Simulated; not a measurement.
**C2H10AlNSi: one molecule under many settings**

Aim: run C2H10AlNSi under a spread of inputs, and see what each costs and gives.

The runs use an electronic-structure code, Gaussian basis; the settings change from run to run.

## (1) The geometry

The structure was relaxed beforehand with PBE0-D4 in a triple-zeta def2 set.

15 atoms, charge 0, spin multiplicity 1.

Atoms are counted from 1 here; the program's logs count them from 0.

Bond lengths: C1–Al2 1.960 Å, C1–H6 1.095 Å, C1–H7 1.094 Å, C1–H8 1.095 Å, Al2–Si3 2.453 Å, Al2–C4 1.956 Å, Al2–N5 2.006 Å, Si3–H9 1.498 Å, Si3–H10 1.495 Å, Si3–H11 1.494 Å, C4–N5 1.523 Å, C4–H12 1.088 Å, C4–H13 1.087 Å, N5–H14 1.010 Å, N5–H15 1.011 Å. Angles: Al2–C1–H6 112.0°, Al2–C1–H7 111.9°, Al2–C1–H8 111.0°, H6–C1–H7 107.8°, H6–C1–H8 107.0°, H7–C1–H8 106.8°, C1–Al2–Si3 124.9°, C1–Al2–C4 119.7°, C1–Al2–N5 112.8°, Si3–Al2–C4 115.2°, Si3–Al2–N5 107.8°, C4–Al2–N5 45.2°, Al2–Si3–H9 110.8°, Al2–Si3–H10 114.5°, Al2–Si3–H11 113.5°, H9–Si3–H10 105.8°, H9–Si3–H11 105.7°, H10–Si3–H11 105.9° and more.

## (2) HSE06/cc-pVTZ

Set apart from the defaults: a grid of angular degree 23.

Contents of in.yaml:

```yaml
crystal:
  periodic: [false, false, false]
  atoms:
    - {symbol: C, position_ang: [-1.773155, 0.357686, 1.302333]}
    - {symbol: Al, position_ang: [-0.133956, -0.115781, 0.338196]}
    - {symbol: Si, position_ang: [2.102404, 0.743029, 0.866181]}
    - {symbol: C, position_ang: [-0.198079, -1.458471, -1.082967]}
    - {symbol: N, position_ang: [-0.357949, -0.056121, -1.654534]}
    - {symbol: H, position_ang: [-2.669906, 0.008104, 0.781172]}
    - {symbol: H, position_ang: [-1.867130, 1.438511, 1.442662]}
    - {symbol: H, position_ang: [-1.785909, -0.093768, 2.299611]}
    - {symbol: H, position_ang: [3.008867, 0.632219, -0.321441]}
    - {symbol: H, position_ang: [2.134129, 2.181984, 1.268999]}
    - {symbol: H, position_ang: [2.784109, -0.004991, 1.965475]}
    - {symbol: H, position_ang: [-1.091546, -2.047535, -1.277740]}
    - {symbol: H, position_ang: [0.674599, -1.949949, -1.504619]}
    - {symbol: H, position_ang: [0.392880, 0.216315, -2.273296]}
    - {symbol: H, position_ang: [-1.241260, 0.098069, -2.120632]}
basis:
  gaussian: {orbitals: cc-pVTZ, final_grid: {core_spheres: 8, valence_spheres: 7, degree: 23}}
hamiltonian: {xc: {name: HSE06}}
output: {forces: true}
```

Started as:

```sh
> dft run in.yaml --threads 4 --pin off --events-out ev --progress --plain --max-ram 10444MiB
```

Output:

```text
Functional definition: HSE06
  name "HSE06"
  cite "Heyd, Scuseria & Ernzerhof, J. Chem. Phys. 118, 8207 (2003) doi:10.1063/1.1564060"
  cite "Krukau, Vydrov, Izmaylov & Scuseria, J. Chem. Phys. 125, 224106 (2006) doi:10.1063/1.2404663"
  cite "Heyd & Scuseria, J. Chem. Phys. 120, 7274 (2004) doi:10.1063/1.1668634"
  cite "Ernzerhof & Perdew, J. Chem. Phys. 109, 3313 (1998) doi:10.1063/1.476928"
  cite "Perdew, Burke & Ernzerhof, Phys. Rev. Lett. 77, 3865 (1996) doi:10.1103/PhysRevLett.77.3865"
  parent pbe
  parameter a = 0.25
  parameter omega = 0.11/bohr
  # The whole range is PBE's own exchange, as in plane waves. The composition of these papers is wPBEh.
  exchange = pbe_x - a*pbe_x_sr(omega) + a*exact_x_sr(omega)
  correlation = pbe_c
1693 factors; their error is unknown
146 factors; integrals over basis functions are off by at most 6.7e-7 eV
mean field evaluation 1: about -18179.1025 eV, gradient 7.7e1 eV
mean field evaluation 2: about -18165.1391 eV, gradient 1.0e2 eV
mean field evaluation 4: about -18192.1029 eV, gradient 6.5e0 eV
mean field evaluation 8: about -18192.1997 eV, gradient 8.5e-2 eV
mean field evaluation 16: about -18192.2402 eV, gradient 1.3e-4 eV
mean field -18192.24021142 eV, -668.5524966265 hartree, gradient 2.4e-5 eV, S^2 0.000000; 0 other end points of the search recorded, 0 dependent functions left out
the calculation of the forces begins
reference -18192.24026447 eV, -668.5524985758 hartree; 28, 28 occupied and 270, 270 virtual orbitals, 1693 factors
Total energy: -18192.24026447 eV, -668.5524985758 hartree
Atom 0 at    -1.773155     0.357686     1.302333 Å, force    -0.078231     0.024145     0.055991 eV/Å
Atom 1 at    -0.133956    -0.115781     0.338196 Å, force     0.042562     0.011189     0.068188 eV/Å
Atom 2 at     2.102404     0.743029     0.866181 Å, force    -0.010665    -0.001403     0.003011 eV/Å
Atom 3 at    -0.198079    -1.458471    -1.082967 Å, force     0.000756    -0.082910    -0.067330 eV/Å
Atom 4 at    -0.357949    -0.056121    -1.654534 Å, force    -0.014457     0.027696    -0.075122 eV/Å
Atom 5 at    -2.669906     0.008104     0.781172 Å, force     0.007888     0.008340     0.010280 eV/Å
Atom 6 at    -1.867130     1.438511     1.442662 Å, force    -0.007640    -0.014651     0.002345 eV/Å
Atom 7 at    -1.785909    -0.093768     2.299611 Å, force    -0.008053     0.008172    -0.011181 eV/Å
Atom 8 at     3.008867     0.632219    -0.321441 Å, force     0.035729    -0.000339    -0.032021 eV/Å
Atom 9 at     2.134129     2.181984     1.268999 Å, force     0.007558     0.045590     0.011737 eV/Å
Atom 10 at     2.784109    -0.004991     1.965475 Å, force     0.025061    -0.020992     0.033486 eV/Å
Atom 11 at    -1.091546    -2.047535    -1.277740 Å, force     0.014425     0.008067    -0.002564 eV/Å
Atom 12 at     0.674599    -1.949949    -1.504619 Å, force    -0.016139     0.007467     0.004668 eV/Å
Atom 13 at     0.392880     0.216315    -2.273296 Å, force    -0.024205    -0.013611     0.000818 eV/Å
Atom 14 at    -1.241260     0.098069    -2.120632 Å, force     0.025411    -0.006759    -0.002307 eV/Å
Dipole moment:    -0.389368    -0.090376    -0.659026 e Å
```

Run time: 2.6 s. Hardware: 4 threads of AMD EPYC 9R45, shared host; peak memory 1.1 GiB.

Largest force 0.107 eV/Å, dipole 3.70 D.

## (3) B97M-V/ANO-RCC-VTZP

Options: charge +1, multiplicity 2, a point charge of 1.00 e beside it, high accuracy.

in.yaml: that of step 2 with these lines changed.

```diff
@@ -19,4 +19,7 @@
 basis:
-  gaussian: {orbitals: cc-pVTZ, final_grid: {core_spheres: 8, valence_spheres: 7, degree: 23}}
-hamiltonian: {xc: {name: HSE06}}
+  gaussian: {orbitals: ANO-RCC-VTZP, point_charges: [{charge: 1.00, position_ang: [6.594, -0.160, 0.112]}]}
+total_charge: 1
+magnetization: {spin_polarized: true, initial_magnetization: 1}
+hamiltonian: {xc: {name: B97M-V}}
+accuracy: high
 output: {forces: true}
```

The command is unchanged.

Output:

```text
Functional definition: B97M-V
  name "B97M-V"
  cite "Mardirossian & Head-Gordon, J. Chem. Phys. 142, 074111 (2015) doi:10.1063/1.4907719"
  cite "Becke, J. Chem. Phys. 107, 8554 (1997) doi:10.1063/1.475007"
  cite "Vydrov & Van Voorhis, J. Chem. Phys. 133, 244103 (2010) doi:10.1063/1.3521275"
  # Of w^i u^j: cxij and so on, Table III.
  parameter cx00 = 1.000
  parameter cx01 = 1.308
  parameter cx02 = 1.901
  parameter cx10 = 0.416
  parameter cx11 = 3.070
  parameter css00 = 1.000
  parameter css02 = -1.855
  parameter css10 = -5.668
  parameter css32 = -20.497
  parameter css42 = -20.364
  parameter cos00 = 1.000
  parameter cos01 = 1.573
  parameter cos03 = -6.298
  parameter cos10 = 2.535
  parameter cos32 = -6.427
  parameter b = 6.0
  parameter c = 0.01
  gx(w, u) = cx00 + cx01*u + cx02*u^2 + (cx10 + cx11*u)*w
  gss(w, u) = css00 + css02*u^2 + css10*w + (css32*w^3 + css42*w^4)*u^2
  gos(w, u) = cos00 + cos01*u + cos03*u^3 + cos10*w + cos32*w^3*u^2
  exchange = spin_sum(e_x_unif_s*gx(b97_w, b97_u_x))
  correlation = spin_sum(e_c_pw_mod_same_spin*gss(b97_w, b97_u_same))
      + integral(e_c_pw_mod_opposite_spin*gos(b97_w_opposite, b97_u_opposite)) + vv10(b, c)
5746 factors; integrals over basis functions are off by at most 3.4e-9 eV
mean field evaluation 1: about -18196.1254 eV, gradient 7.1e1 eV
mean field evaluation 2: about -18078.9467 eV, gradient 1.4e2 eV
mean field evaluation 4: about -18215.9606 eV, gradient 2.4e1 eV
mean field evaluation 8: about -18219.3308 eV, gradient 6.6e0 eV
mean field evaluation 16: about -18219.7219 eV, gradient 5.8e-1 eV
mean field evaluation 32: about -18219.6917 eV, gradient 1.2e0 eV
mean field -18219.72633141 eV, -669.5625929052 hartree, gradient 6.7e-8 eV, S^2 0.755205; 4 other end points of the search recorded, 0 dependent functions left out
the calculation of the forces begins
reference -18219.72634486 eV, -669.5625933997 hartree; 28, 27 occupied and 270, 271 virtual orbitals, 5746 factors
Total energy: -18219.72634486 eV, -669.5625933997 hartree
Relativity: scalar
Atom 0 at    -1.773155     0.357686     1.302333 Å, force     0.277766     0.242335     0.154991 eV/Å
Atom 1 at    -0.133956    -0.115781     0.338196 Å, force    -1.514877     1.062238     1.068546 eV/Å
Atom 2 at     2.102404     0.743029     0.866181 Å, force     1.212564     0.176201     0.606187 eV/Å
Atom 3 at    -0.198079    -1.458471    -1.082967 Å, force     0.527118     0.187660    -3.177053 eV/Å
Atom 4 at    -0.357949    -0.056121    -1.654534 Å, force    -0.190287    -1.374374     0.385703 eV/Å
Atom 5 at    -2.669906     0.008104     0.781172 Å, force     0.246129     0.030327    -0.144765 eV/Å
Atom 6 at    -1.867130     1.438511     1.442662 Å, force    -0.062983    -0.230449    -0.002021 eV/Å
Atom 7 at    -1.785909    -0.093768     2.299611 Å, force     0.148398     0.083136    -0.164622 eV/Å
Atom 8 at     3.008867     0.632219    -0.321441 Å, force    -0.177780    -0.150234    -0.133096 eV/Å
Atom 9 at     2.134129     2.181984     1.268999 Å, force    -0.432805    -0.147683    -0.139493 eV/Å
Atom 10 at     2.784109    -0.004991     1.965475 Å, force    -0.213927    -0.101253    -0.139864 eV/Å
Atom 11 at    -1.091546    -2.047535    -1.277740 Å, force    -0.058224     0.091914     0.845130 eV/Å
Atom 12 at     0.674599    -1.949949    -1.504619 Å, force     0.007795     0.109894     0.426712 eV/Å
Atom 13 at     0.392880     0.216315    -2.273296 Å, force     0.107282    -0.000423     0.185223 eV/Å
Atom 14 at    -1.241260     0.098069    -2.120632 Å, force    -0.093412     0.022013     0.213623 eV/Å
Dipole moment:    -0.739437    -0.276801    -0.752199 e Å
```

Run time: 3.8 min. Hardware: 4 threads of AMD EPYC 9R45, shared host; peak memory 4.8 GiB.

Largest force 3.226 eV/Å, ⟨S²⟩ 0.755.

## (4) wB97X-V/cc-pVTZ

Options: charge -1, multiplicity 2, restricted open-shell orbitals, atoms shaken by 0.08 Å, density fitting with def2-universal-jkfit.

Contents of in.yaml:

```yaml
crystal:
  periodic: [false, false, false]
  atoms:
    - {symbol: C, position_ang: [-1.898839, 0.477825, 1.433556]}
    - {symbol: Al, position_ang: [-0.128274, -0.165499, 0.328816]}
    - {symbol: Si, position_ang: [2.094527, 0.815095, 0.864312]}
    - {symbol: C, position_ang: [-0.178622, -1.528524, -1.044825]}
    - {symbol: N, position_ang: [-0.339346, 0.020630, -1.641431]}
    - {symbol: H, position_ang: [-2.859171, 0.021065, 0.675123]}
    - {symbol: H, position_ang: [-1.921866, 1.492392, 1.444765]}
    - {symbol: H, position_ang: [-1.746552, -0.220274, 2.220979]}
    - {symbol: H, position_ang: [3.054170, 0.498593, -0.393002]}
    - {symbol: H, position_ang: [2.169157, 2.243042, 1.344237]}
    - {symbol: H, position_ang: [2.882909, -0.073221, 1.958860]}
    - {symbol: H, position_ang: [-1.077112, -2.108674, -1.329647]}
    - {symbol: H, position_ang: [0.809023, -2.030064, -1.564326]}
    - {symbol: H, position_ang: [0.328420, 0.326265, -2.366420]}
    - {symbol: H, position_ang: [-1.231199, -0.017700, -2.173169]}
basis:
  gaussian: {orbitals: cc-pVTZ, fitting: {mean_field: def2-universal-jkfit}}
total_charge: -1
magnetization: {spin_polarized: false, initial_magnetization: 1}
hamiltonian: {xc: {name: wB97X-V}}
```

Launched as before.

Output:

```text
Functional definition: wB97X-V
  name "wB97X-V"
  cite "Mardirossian & Head-Gordon, Phys. Chem. Chem. Phys. 16, 9904 (2014) doi:10.1039/C3CP54374A"
  cite "Becke, J. Chem. Phys. 107, 8554 (1997) doi:10.1063/1.475007"
  cite "Vydrov & Van Voorhis, J. Chem. Phys. 133, 244103 (2010) doi:10.1063/1.3521275"
  parameter omega = 0.3/bohr
  parameter cx = 0.167
  parameter cx1 = 0.603
  parameter cx2 = 1.194
  parameter css0 = 0.556
  parameter css1 = -0.257
  parameter cos0 = 1.219
  parameter cos1 = -1.850
  parameter b = 6.0
  parameter c = 0.01
  exchange = spin_sum(e_x_unif_sr(omega)*poly(b97_u_x, 1 - cx, cx1, cx2)) + cx*exact_x_sr(omega) + exact_x_lr(omega)
  correlation = spin_sum(e_c_pw_same_spin*poly(b97_u_same, css0, css1))
      + integral(e_c_pw_opposite_spin*poly(b97_u_opposite, cos0, cos1)) + vv10(b, c)
663 factors; integrals over basis functions are off by at most 1.2e0 eV
663 factors; integrals over basis functions are off by at most 4.0e-6 eV
mean field evaluation 1: about -18192.8468 eV, gradient 3.6e1 eV
mean field evaluation 2: about -18192.8586 eV, gradient 3.6e1 eV
mean field evaluation 4: about -18196.8421 eV, gradient 3.1e0 eV
mean field evaluation 8: about -18197.0729 eV, gradient 2.5e-1 eV
mean field evaluation 16: about -18197.0771 eV, gradient 2.2e-3 eV
mean field evaluation 32: about -18196.9568 eV, gradient 1.8e0 eV
mean field -18197.07705580 eV, -668.7302473789 hartree, gradient 2.5e-5 eV, S^2 0.750000; 6 other end points of the search recorded, 0 dependent functions left out
reference -18197.07705488 eV, -668.7302473450 hartree; 29, 28 occupied and 269, 270 virtual orbitals, 663 factors
Total energy: -18197.07705488 eV, -668.7302473450 hartree
```

Wall time 12 s (4 threads of AMD EPYC 9R45, shared host); peak memory 1.4 GiB.

## (5) revPBE0/def2-SVPD

Options: D3(BJ) dispersion.

Contents of in.yaml:

```yaml
crystal:
  periodic: [false, false, false]
  atoms:
    - {symbol: C, position_ang: [-1.773155, 0.357686, 1.302333]}
    - {symbol: Al, position_ang: [-0.133956, -0.115781, 0.338196]}
    - {symbol: Si, position_ang: [2.102404, 0.743029, 0.866181]}
    - {symbol: C, position_ang: [-0.198079, -1.458471, -1.082967]}
    - {symbol: N, position_ang: [-0.357949, -0.056121, -1.654534]}
    - {symbol: H, position_ang: [-2.669906, 0.008104, 0.781172]}
    - {symbol: H, position_ang: [-1.867130, 1.438511, 1.442662]}
    - {symbol: H, position_ang: [-1.785909, -0.093768, 2.299611]}
    - {symbol: H, position_ang: [3.008867, 0.632219, -0.321441]}
    - {symbol: H, position_ang: [2.134129, 2.181984, 1.268999]}
    - {symbol: H, position_ang: [2.784109, -0.004991, 1.965475]}
    - {symbol: H, position_ang: [-1.091546, -2.047535, -1.277740]}
    - {symbol: H, position_ang: [0.674599, -1.949949, -1.504619]}
    - {symbol: H, position_ang: [0.392880, 0.216315, -2.273296]}
    - {symbol: H, position_ang: [-1.241260, 0.098069, -2.120632]}
basis:
  gaussian: {orbitals: def2-SVPD}
hamiltonian: {xc: {name: revPBE0}, dispersion: d3bj}
output: {forces: true}
```

Same command.

Output:

```text
Functional definition: revPBE0
  name "revPBE0"
  cite "Zhang & Yang, Phys. Rev. Lett. 80, 890 (1998) doi:10.1103/PhysRevLett.80.890"
  cite "Adamo & Barone, J. Chem. Phys. 110, 6158 (1999) doi:10.1063/1.478522"
  cite "Perdew, Burke & Ernzerhof, Phys. Rev. Lett. 77, 3865 (1996) doi:10.1103/PhysRevLett.77.3865"
  parameter a = 0.25
  parameter kappa = 1.245
  parameter beta = 0.06672455060314922
  exchange = (1 - a)*pbe_x(kappa = kappa, mu = beta*pi^2/3) + a*exact_x
  correlation = pbe_c(beta = beta)
1643 factors; their error is unknown
mean field evaluation 1: about -18181.2576 eV, gradient 6.2e1 eV
mean field evaluation 2: about -18175.4818 eV, gradient 7.6e1 eV
mean field evaluation 4: about -18190.4408 eV, gradient 3.6e0 eV
mean field evaluation 8: about -18190.4722 eV, gradient 5.0e-2 eV
mean field evaluation 16: about -18190.5710 eV, gradient 1.5e-5 eV
mean field -18190.57101776 eV, -668.4911548910 hartree, gradient 1.5e-5 eV, S^2 0.000000; 0 other end points of the search recorded, 0 dependent functions left out
the calculation of the forces begins
reference -18190.57108021 eV, -668.4911571858 hartree; 28, 28 occupied and 160, 160 virtual orbitals, 1643 factors
Total energy: -18191.23612113 eV, -668.5155969887 hartree
Atom 0 at    -1.773155     0.357686     1.302333 Å, force     0.170252    -0.050772    -0.096123 eV/Å
Atom 1 at    -0.133956    -0.115781     0.338196 Å, force     0.105938     0.058613     0.251769 eV/Å
Atom 2 at     2.102404     0.743029     0.866181 Å, force    -0.098756    -0.038970    -0.030821 eV/Å
Atom 3 at    -0.198079    -1.458471    -1.082967 Å, force     0.007947     0.131799     0.073209 eV/Å
Atom 4 at    -0.357949    -0.056121    -1.654534 Å, force     0.005460    -0.103706    -0.048598 eV/Å
Atom 5 at    -2.669906     0.008104     0.781172 Å, force    -0.230173    -0.081937    -0.123260 eV/Å
Atom 6 at    -1.867130     1.438511     1.442662 Å, force    -0.036412     0.269316     0.039954 eV/Å
Atom 7 at    -1.785909    -0.093768     2.299611 Å, force    -0.018046    -0.103773     0.245386 eV/Å
Atom 8 at     3.008867     0.632219    -0.321441 Å, force     0.074613    -0.015653    -0.114288 eV/Å
Atom 9 at     2.134129     2.181984     1.268999 Å, force    -0.009502     0.133941     0.035397 eV/Å
Atom 10 at     2.784109    -0.004991     1.965475 Å, force     0.056804    -0.076007     0.103077 eV/Å
Atom 11 at    -1.091546    -2.047535    -1.277740 Å, force    -0.226240    -0.147395    -0.044066 eV/Å
Atom 12 at     0.674599    -1.949949    -1.504619 Å, force     0.226008    -0.122809    -0.103437 eV/Å
Atom 13 at     0.392880     0.216315    -2.273296 Å, force     0.120153     0.083334    -0.107495 eV/Å
Atom 14 at    -1.241260     0.098069    -2.120632 Å, force    -0.148045     0.064018    -0.080703 eV/Å
Dipole moment:    -0.373860    -0.087790    -0.654665 e Å
```

It took 1.6 s on 4 threads of AMD EPYC 9R45, shared host; peak memory 0.61 GiB.

Largest force 0.279 eV/Å, dipole 3.65 D.

## (6) r2SCAN0/aug-cc-pVTZ

Set apart from the defaults: coordinates scaled by 1.05, D3(BJ) with three-body dispersion.

Contents of in.yaml:

```yaml
crystal:
  periodic: [false, false, false]
  atoms:
    - {symbol: C, position_ang: [-1.861813, 0.375570, 1.367449]}
    - {symbol: Al, position_ang: [-0.140653, -0.121570, 0.355106]}
    - {symbol: Si, position_ang: [2.207525, 0.780180, 0.909490]}
    - {symbol: C, position_ang: [-0.207983, -1.531395, -1.137116]}
    - {symbol: N, position_ang: [-0.375846, -0.058927, -1.737261]}
    - {symbol: H, position_ang: [-2.803401, 0.008509, 0.820231]}
    - {symbol: H, position_ang: [-1.960487, 1.510436, 1.514795]}
    - {symbol: H, position_ang: [-1.875204, -0.098456, 2.414591]}
    - {symbol: H, position_ang: [3.159310, 0.663829, -0.337513]}
    - {symbol: H, position_ang: [2.240836, 2.291083, 1.332449]}
    - {symbol: H, position_ang: [2.923314, -0.005241, 2.063748]}
    - {symbol: H, position_ang: [-1.146124, -2.149912, -1.341627]}
    - {symbol: H, position_ang: [0.708329, -2.047446, -1.579850]}
    - {symbol: H, position_ang: [0.412525, 0.227131, -2.386961]}
    - {symbol: H, position_ang: [-1.303323, 0.102972, -2.226663]}
basis:
  gaussian: {orbitals: aug-cc-pVTZ}
hamiltonian: {xc: {name: r2SCAN0}, dispersion: d3bjatm}
output: {forces: true}
```

Same command.

Output:

```text
Functional definition: r2SCAN0
  name "r2SCAN0"
  cite "Bursch, Neugebauer, Ehlert & Grimme, J. Chem. Phys. 156, 134105 (2022) doi:10.1063/5.0086040"
  cite "Furness, Kaplan, Ning, Perdew & Sun, J. Phys. Chem. Lett. 11, 8208 (2020) doi:10.1021/acs.jpclett.0c02405"
  cite "Furness, Kaplan, Ning, Perdew & Sun, J. Phys. Chem. Lett. 11, 9248 (2020) doi:10.1021/acs.jpclett.0c03077"
  parent r2scan
  parameter a = 0.25
  parameter k0 = 0.174
  parameter k1 = 0.065
  parameter a1 = 4.9479
  exchange = (1 - a)*r2scan_x(k0 = k0, k1 = k1, a1 = a1) + a*exact_x
  correlation = r2scan_c
1948 factors; their error is unknown
mean field evaluation 1: about -18186.5701 eV, gradient 7.3e1 eV
mean field evaluation 2: about -18177.9749 eV, gradient 9.0e1 eV
mean field evaluation 4: about -18198.6480 eV, gradient 5.3e0 eV
mean field evaluation 8: about -18198.7140 eV, gradient 9.4e-2 eV
mean field evaluation 16: about -18198.7503 eV, gradient 1.8e-4 eV
mean field -18198.75033648 eV, -668.7917393098 hartree, gradient 4.5e-5 eV, S^2 0.000000; 0 other end points of the search recorded, 0 dependent functions left out
the calculation of the forces begins
reference -18198.75036243 eV, -668.7917402632 hartree; 28, 28 occupied and 440, 440 virtual orbitals, 1948 factors
Total energy: -18198.85869191 eV, -668.7957212982 hartree
Atom 0 at    -1.861813     0.375570     1.367449 Å, force    -0.465308     0.123506     0.327185 eV/Å
Atom 1 at    -0.140653    -0.121570     0.355106 Å, force    -0.398782    -0.203832    -0.745855 eV/Å
Atom 2 at     2.207525     0.780180     0.909490 Å, force     0.463174     0.152275     0.069521 eV/Å
Atom 3 at    -0.207983    -1.531395    -1.137116 Å, force    -0.104742     0.228417    -0.410531 eV/Å
Atom 4 at    -0.375846    -0.058927    -1.737261 Å, force    -0.067588    -0.239143    -0.950553 eV/Å
Atom 5 at    -2.803401     0.008509     0.820231 Å, force     1.428310     0.559037     0.822798 eV/Å
Atom 6 at    -1.960487     1.510436     1.514795 Å, force     0.145466    -1.724503    -0.224661 eV/Å
Atom 7 at    -1.875204    -0.098456     2.414591 Å, force     0.016151     0.721625    -1.583876 eV/Å
Atom 8 at     3.159310     0.663829    -0.337513 Å, force    -0.717899     0.088716     0.943101 eV/Å
Atom 9 at     2.240836     2.291083     1.332449 Å, force    -0.027480    -1.156216    -0.324543 eV/Å
Atom 10 at     2.923314    -0.005241     2.063748 Å, force    -0.548292     0.600921    -0.884587 eV/Å
Atom 11 at    -1.146124    -2.149912    -1.341627 Å, force     1.428751     1.042587     0.213513 eV/Å
Atom 12 at     0.708329    -2.047446    -1.579850 Å, force    -1.432697     0.889977     0.594243 eV/Å
Atom 13 at     0.412525     0.227131    -2.386961 Å, force    -1.623132    -0.669666     1.244564 eV/Å
Atom 14 at    -1.303323     0.102972    -2.226663 Å, force     1.904068    -0.413702     0.909682 eV/Å
Dipole moment:    -0.371862    -0.101775    -0.622465 e Å
```

It took 8.5 s on 4 threads of AMD EPYC 9R45, shared host; peak memory 2.7 GiB.

Largest force 2.152 eV/Å, dipole 3.52 D.

[end of part 1 of 2]
